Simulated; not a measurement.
**Ge⁺ in [Ar] 3d10 4s2 4p1: an all-electron calculation**

Wanted: eigenvalues, radial structure and energy terms of the germanium ion Ge+.

Method: non-relativistic Kohn-Sham, AM05, spin-polarised, spherical densities, point nucleus; open shells are filled with parallel spins first. Code: a radial shooting solver on a logarithmic mesh, Libxc functionals.

## (1) What is computed

```
element       : germanium (Z = 32)
charge        : +1
electrons     : 31
configuration : [Ar] 3d10 4s2 4p1
```

Outer shells as boxes (Hund's rule):

Ge⁺
```
[Ar] core
3d [↑↓][↑↓][↑↓][↑↓][↑↓]
4s [↑↓]
4p [↑ ][  ][  ]
```

## (2) The run

The run's settings:

```text
Z 32
configuration [Ar] 3d10 4s2 4p1 5s0 4d0
relativity non-relativistic
functional am05,am05
spin polarised
nucleus point
```

Run with:

```sh
python run_ks.py task.json out
```

The same process makes all the runs of this session.

What does the calculation give?

**Answer**, as computed:

| quantity | value |
| --- | --- |
| total energy | -2073.68293 hartree |
| exchange-correlation share of it | 3.65 % |
| −T/E | 0.9991 |
| highest occupied level | 4p up, -11.664 eV |
| most extended occupied level | 4p up, <r> = 2.53 bohr |
| radius at density 0.001 e/bohr³ | 3.94 bohr |
| maxima of the radial density | 3 |
| ionisation energy, NIST | 15.935 (exp.) eV |

**Reading.** The radial density shows 3 maxima for 4 occupied principal shells; where shells overlap, one shows as a shoulder or not at all. −T/E = 0.9991, near the virial value of 1. Minus the highest eigenvalue, 11.664 eV, is 73 % of the tabulated ionisation energy (15.935 eV); the potential of a semilocal functional falls off too fast, so its top eigenvalue is too shallow. Open shells are spherical and high-spin; term and fine-structure splittings are not resolved.

**Sources of the measured values.**

NIST reports: ionisation energy of Ge⁺ 15.9346 eV.

The run behind this needed 0.19 s on one thread of AMD EPYC 7R43. The host was shared with other jobs, which can slow a run.
